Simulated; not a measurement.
Runs of the program on CaCu2P2. The structure is tetragonal, space group I4/mmm (No. 139). Conventional cell: a = 4.006 Å, b = 4.006 Å, c = 9.673 Å, α = 90.00°, β = 90.00°, γ = 90.00°. Cu (site symmetry -4m2) is surrounded by 4 P at 2.37 Å. Ca (site symmetry 4/mmm) has 8 P at 3.06 Å and 8 Cu at 3.14 Å as nearest neighbours. P (site symmetry 4mm) is surrounded by 1 P at 2.30 Å and 4 Cu at 2.37 Å. The cell comes from a database or a generator and needn't be the stable form of this composition.

```csv
level,U,hubbard projectors,double counting,gap on the mesh (eV),pressure (GPa),relaxed volume (Å³/atom)
r2SCAN+U,Cu d U = 2 eV,ortho-atomic (the default),fll (the default),none,0.0,(a)
r2SCAN+U,Cu d U = 4 eV,ortho-atomic (the default),fll (the default),none,0.0,(b)
r2SCAN+U,Cu d U = 6 eV,ortho-atomic (the default),fll (the default),none,0.0,15.82
r2SCAN,-,-,-,none,0.0,15.54
r2SCAN+U,Cu d U = 3 eV,ortho-atomic (the default),fll (the default),none,0.0,15.66
```

Alike in all rows: task relaxation of cell and atoms; potentials or basis built-in PAW; no spin polarisation; cell relaxed; k mesh 9 × 9 × 9; cutoff (eV) 500; smearing fermi-dirac 0.05 eV.

Question: Estimate the missing entries.

Answer: (a) 15.61; (b) 15.71.

Caveats: the plane-wave basis is chosen anew once the cell has moved, so the energies of steps on either side of that aren't comparable; the PAW data sets come from PBE, with cores solved anew for the run's functional, which leaves a small shift of forces and pressure; U without spin polarisation on a metal has little footing (some runs); the U is typed as a test and isn't derived for this compound (some runs).

A gap of «none» marks a metal or a gap under the smearing width.

Wall time of the runs with 5 atoms in the input: r2SCAN cell relaxation, 82 s; r2SCAN+U cell relaxation (4 runs), 87 s to 2 min each. They ran on 2 threads of Arm Neoverse V1. Launch command: `dft run input.yaml --threads 2 --pin off --max-ram 5632MiB --backend cpu --events-out ev --progress --plain --runs-dir out`. The times give a sense of scale, and aren't a controlled comparison. The hosts were shared, so the times are rough. The program was a development build.
